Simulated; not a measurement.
# Be: single points about a listed cell, part 2 of 2

Aim: see how energy, forces, stress and gap of Be answer to random distortions, further strains and shifts, swapped elements, distortions that keep the symmetry, other functionals. Nothing is relaxed unless a step says so.

DFT PBE, scalar-relativistic, plane waves, PAW.

### 7 A change within a subgroup

The COD cell was measured well above room temperature, so it is larger than a cold one.

Against the listed cell: strain xx, yy, zz, yz, xz, xy = +0.7, +0.7, -2.3, +0.0, +0.0, +0.0 %; atoms moved by 0.10 Å root mean square, at most 0.10 Å.

input.yaml

```yaml
crystal:
  lattice:
    - [2.3152075835, 0.0, 0.0]
    - [-1.1576037918, 2.0050285823, 0.0]
    - [0.0, 0.0, 3.517467147]
  atoms:
    - { symbol: Be, position: [0.3333333333, 0.6666666667, 0.2222291649] }
    - { symbol: Be, position: [0.6666666667, 0.3333333333, 0.7777708351] }
basis:
  ecutwfc: 420
kpoints:
  mp_grid: { grid: [18, 18, 10] }
hamiltonian:
  xc: pbe
scf:
  occupations: { method: gaussian, width: 0.1 }
output:
  forces: true
  stress: true
  eigenvalues: true
```

Output (excerpt; [...] marks lines left out):

```text
Warning: RAYON_NUM_THREADS=1 ignored (pool sized by the plan → 1); use --threads N
[...]
Pseudopotentials: kind: paw
Pseudopotential: Be, paw, valence charge 2, recommended cutoff 420 eV (normal), Be.paw
Functional definition: PBE
[...]
Crystal: 2 atoms, lattice volume = 16.328 Å³
Basis set: ecut = 420 eV, 311 PW (Γ), exchange–correlation on 32×32×48 points (8 copies of the dense FFT grid, shifted against one another)
Bands: 6, of which v1, the nominal top of the filled ones, is band 2 counted from 1 (1 counted from 0)
Symmetry: 12 space group operations
Space group: P-3m1 (ITA 164), of the structure as read, at distance tolerance 2.5e-5 Å
k-points: 330 of 3240
[...]
SCF iter   1: F=—  HF=-185.345307 eV  |F-HF|=—  |Δ(HF+E_count)|=         —  Δρ=9.79e-4  dr2=1.05e-4  ethr=1.77e-3  ⟨swp⟩=5.4  Hψ=17447  notcnv=0
[...]
SCF iter   6: F=-185.345677 eV  HF=-185.345677 eV  |F-HF|=6.62e-12  |Δ(HF+E_count)|=   1.89e-9  Δρ=2.96e-7  dr2=1.39e-11  ethr=4.94e-11  ⟨swp⟩=1.6  Hψ=5486  notcnv=0
[...]
SCF converged after 6 iterations
Free energy (F): -185.345677 eV
[...]
E sigma→0 (E₀):  -185.344792 eV
Entropy (-TS):   -0.001768 eV (-0.884 meV/atom)
Fermi energy:    7.739048 eV
[...]
--- Forces (eV/Å), atoms counted from 1 ---
  atom   1  Be     0.00000000     0.00000000     1.64642241
  atom   2  Be    -0.00000000    -0.00000000    -1.64642241
[...]
--- Stress (GPa, compression-positive) ---
       -4.804797       0.000000       0.000000
        0.000000      -4.804797      -0.000000
        0.000000      -0.000000       9.912923
  P = ⅓ Tr σ = 0.1011 GPa (1.011 kbar)
--- Band table (eV; the first three rows and the last of 330) ---
  k-point 0: bands = ["-3.3697", "3.9523", "9.2201", "22.5351", "22.5351", "25.6685"]
[...]
```

It took 2.2 s on 1 thread of an Arm CPU, shared host; peak memory 0.3 GiB.

### 8 One element swapped, cell strained: Be → Sr, first probe

The change: Sr takes all sites of Be, and lengths are scaled by 1.619 as a first guess of the size; strain xx, yy, zz, yz, xz, xy = -4.8, -4.8, +1.2, +0.0, +0.0, +0.0 %.

input.yaml

```yaml
crystal:
  lattice:
    - [3.5440197657, 0.0, 0.0]
    - [-1.7720098829, 3.0692111487, 0.0]
    - [0.0, 0.0, 5.8994872532]
  atoms:
    - { symbol: Sr, position: [0.3333333333, 0.6666666667, 0.25] }
    - { symbol: Sr, position: [0.6666666667, 0.3333333333, 0.75] }
basis:
  ecutwfc: 420
kpoints:
  mp_grid: { grid: [6, 6, 4] }
hamiltonian:
  xc: pbe
scf:
  occupations: { method: gaussian, width: 0.1 }
output:
  forces: true
  stress: true
  eigenvalues: true
```

Output (excerpt; [...] marks lines left out):

```text
[...]
SCF converged after 6 iterations
Free energy (F): -7087.054763 eV
[...]
E sigma→0 (E₀):  -7087.051539 eV
Entropy (-TS):   -0.006450 eV (-3.225 meV/atom)
Fermi energy:    9.750538 eV
[...]
--- Forces (eV/Å), atoms counted from 1 ---
  atom   1  Sr    -0.00000000     0.00000000     0.00000000
  atom   2  Sr     0.00000000    -0.00000000     0.00000000
[...]
--- Stress (GPa, compression-positive) ---
       13.730320       0.000000       0.000000
        0.000000      13.730320       0.000000
        0.000000       0.000000      13.734188
  P = ⅓ Tr σ = 13.7316 GPa (137.316 kbar)
--- Band table (eV; the first three rows and the last of 21) ---
  k-point 0: bands = ["-25.9571", "-25.8203", "-8.5704", "-7.6048", "-7.6048", "-7.4948", "-7.4815", "-7.4815", "5.6423", "8.3577", "11.2483", "12.5121", "12.6807", "12.6807"]
[...]
```

Run time: 1.1 s. Hardware: 1 thread of an Arm CPU, shared host; peak memory 0.27 GiB.

### 9 One element swapped, cell strained: Be → Sr

input.yaml, as its differences from that of step 8:

```diff
@@ -11,3 +11,3 @@
 kpoints:
-  mp_grid: { grid: [6, 6, 4] }
+  mp_grid: { grid: [15, 15, 8] }
 hamiltonian:
@@ -20 +20,2 @@
   eigenvalues: true
+  populations: true
```

Output (excerpt; [...] marks lines left out):

```text
Warning: RAYON_NUM_THREADS=1 ignored (pool sized by the plan → 1); use --threads N
[...]
[... 1 set-up line as earlier in the session ...]
Pseudopotential: Sr, paw, valence charge 10, recommended cutoff 420 eV (normal), Sr.paw
[... 1 set-up line as earlier in the session ...]
[...]
Crystal: 2 atoms, lattice volume = 64.171 Å³
Basis set: ecut = 420 eV, 1273 PW (Γ), exchange–correlation on 48×48×80 points (8 copies of the dense FFT grid, shifted against one another)
Bands: 14, of which v1, the nominal top of the filled ones, is band 10 counted from 1 (9 counted from 0)
[... 1 set-up line as earlier in the session ...]
Space group: P63/mmc (ITA 194), of the structure as read, at distance tolerance 4.0e-5 Å
k-points: 135 of 1800
[...]
SCF iter   1: F=—  HF=-7087.050927 eV  |F-HF|=—  |Δ(HF+E_count)|=         —  Δρ=3.40e-3  dr2=1.05e-2  ethr=1.77e-3  ⟨swp⟩=7.1  Hψ=13179  notcnv=0
[...]
SCF iter   6: F=-7087.051739 eV  HF=-7087.051739 eV  |F-HF|=5.42e-9  |Δ(HF+E_count)|=   1.82e-7  Δρ=1.05e-5  dr2=3.94e-8  ethr=5.00e-10  ⟨swp⟩=7.4  Hψ=10611  notcnv=0
[...]
SCF converged after 6 iterations
Free energy (F): -7087.051739 eV
[...]
E sigma→0 (E₀):  -7087.047263 eV
Entropy (-TS):   -0.008952 eV (-4.476 meV/atom)
Fermi energy:    9.699122 eV
[...]
--- Forces (eV/Å), atoms counted from 1 ---
  atom   1  Sr    -0.00000000    -0.00000000     0.00000000
  atom   2  Sr     0.00000000     0.00000000     0.00000000
[...]
--- Stress (GPa, compression-positive) ---
       13.741205       0.000000       0.000000
        0.000000      13.741205       0.000000
        0.000000       0.000000      13.615415
  P = ⅓ Tr σ = 13.6993 GPa (136.993 kbar)
--- Band table (eV; the first three rows and the last of 135) ---
  k-point 0: bands = ["-25.9521", "-25.8153", "-8.5617", "-7.6018", "-7.6018", "-7.4854", "-7.4786", "-7.4786", "5.6406", "8.3577", "11.2471", "12.5150", "12.6801", "12.6801"]
[...]
--- Löwdin populations: 2 sites ---
  site symbol       q [e]
     0     Sr      9.3861
     1     Sr      9.3861
  spilling = 0.061394 (of n_electrons = 20.000000)
```

Wall time 6.7 s (1 thread of an Arm CPU, shared host); peak memory 0.35 GiB.

Per atom:

| atom | Löwdin electrons |
| --- | --- |
| Sr1 | 9.39 |
| Sr2 | 9.39 |

The Löwdin counts miss 1.23 of the 20 electrons, which the atomic orbitals do not span, so they are no charges.

### 10 Functional and cell changed: r2SCAN

Against the listed cell: strain xx, yy, zz, yz, xz, xy = +5.8, +5.8, -3.2, +0.0, +0.0, +0.0 %.

input.yaml

```yaml
crystal:
  lattice:
    - [2.4329880751, 0.0, 0.0]
    - [-1.2164940376, 2.1070294802, 0.0]
    - [0.0, 0.0, 3.485851245]
  atoms:
    - { symbol: Be, position: [0.3333333333, 0.6666666667, 0.25] }
    - { symbol: Be, position: [0.6666666667, 0.3333333333, 0.75] }
basis:
  ecutwfc: 500
kpoints:
  mp_grid: { grid: [21, 21, 12] }
hamiltonian:
  xc: r2scan
scf:
  occupations: { method: gaussian, width: 0.1 }
output:
  forces: true
  stress: true
  eigenvalues: true
```

Output (excerpt; [...] marks lines left out):

```text
Warning: RAYON_NUM_THREADS=1 ignored (pool sized by the plan → 1); use --threads N
[...]
[... 1 set-up line as earlier in the session ...]
Pseudopotential: Be, paw, valence charge 2, recommended cutoff 500 eV (meta_gga), Be.paw
Functional definition: r2SCAN
[...]
Crystal: 2 atoms, lattice volume = 17.870 Å³
Basis set: ecut = 500 eV, 463 PW (Γ), exchange–correlation on 72×72×108 points (64 copies of the dense FFT grid, shifted against one another)
Bands: 6, of which v1, the nominal top of the filled ones, is band 2 counted from 1 (1 counted from 0)
[... 2 set-up lines as earlier in the session ...]
k-points: 336 of 5292
[...]
SCF iter   1: F=—  HF=-186.490059 eV  |F-HF|=—  |Δ(HF+E_count)|=         —  Δρ=3.20e-3  dr2=1.41e-3  dr2_τ=4.45e-2  ethr=1.77e-3  ⟨swp⟩=5.4  Hψ=18546  notcnv=0
[...]
SCF iter   7: F=-186.505532 eV  HF=-186.505532 eV  |F-HF|=5.26e-10  |Δ(HF+E_count)|=   1.87e-8  Δρ=4.96e-6  dr2=3.88e-9  dr2_τ=3.10e-11  ethr=2.50e-9  ⟨swp⟩=3.1  Hψ=4469  notcnv=0
[...]
SCF converged after 7 iterations
Free energy (F): -186.505532 eV
[...]
E sigma→0 (E₀):  -186.505156 eV
Entropy (-TS):   -0.000751 eV (-0.375 meV/atom)
Fermi energy:    6.911633 eV
[...]
--- Forces (eV/Å), atoms counted from 1 ---
  atom   1  Be     0.00000000     0.00000000     0.00000000
  atom   2  Be    -0.00000000     0.00000000    -0.00000000
[...]
--- Stress (GPa, compression-positive) ---
      -18.329130       0.000000       0.000000
        0.000000     -18.329130       0.000000
        0.000000       0.000000       4.445039
  P = ⅓ Tr σ = -10.7377 GPa (-107.377 kbar)
--- Band table (eV; the first three rows and the last of 336) ---
  k-point 0: bands = ["-4.3970", "3.7912", "9.4866", "21.1167", "21.1167", "24.4076"]
[...]
```

Run time: 4.8 s. Hardware: 1 thread of an Arm CPU, shared host; peak memory 0.35 GiB.

### 11 Results

The summary covers parts 1 to 2.

| step | case | energy (meV/atom) | pressure (GPa) | largest force (eV/Å) | gap on the mesh (eV) |
| --- | --- | --- | --- | --- | --- |
| 2 | a distortion that keeps the symmetry | +0.0 | -3.2 | 0.00 | 0.00 |
| 3 | a random distortion, cell strained | +0.3* | -9.6 | 0.65 | 0.00 |
| 4 | random moves and strain, cell strained | +155.6* | 13.9 | 2.79 | 0.00 |
| 5 | a change within the space group | +33.0 | 14.1 | 0.00 | 0.00 |
| 6 | a distortion that keeps the symmetry | -10.3 | -11.5 | 0.00 | 0.00 |
| 7 | a change within a subgroup | +40.0* | 0.1 | 1.65 | 0.00 |
| 9 | one element swapped, cell strained: Be → Sr | n/a | 13.7 | 0.00 | 0.00 |
| 10 | functional and cell changed: r2SCAN | n/a | -10.7 | 0.00 | 0.00 |

Energies are counted from step 2, with the smearing taken to zero; a star marks another k mesh, which can shift energies by itself, so starred rows don't rank against the others. Other atoms or functionals have another zero of energy (n/a). A gap of 0.00 means none on the mesh at this level.

Among the distorted cells of the listed formula and level the largest force, 2.79 eV/Å, comes in step 4, shared by 2 atoms. The pressure is 14.1 GPa in the smallest cell and -11.5 GPa in the largest; between them shape and moved atoms count too. The distorted cells of the listed formula and level show no gap on the mesh.
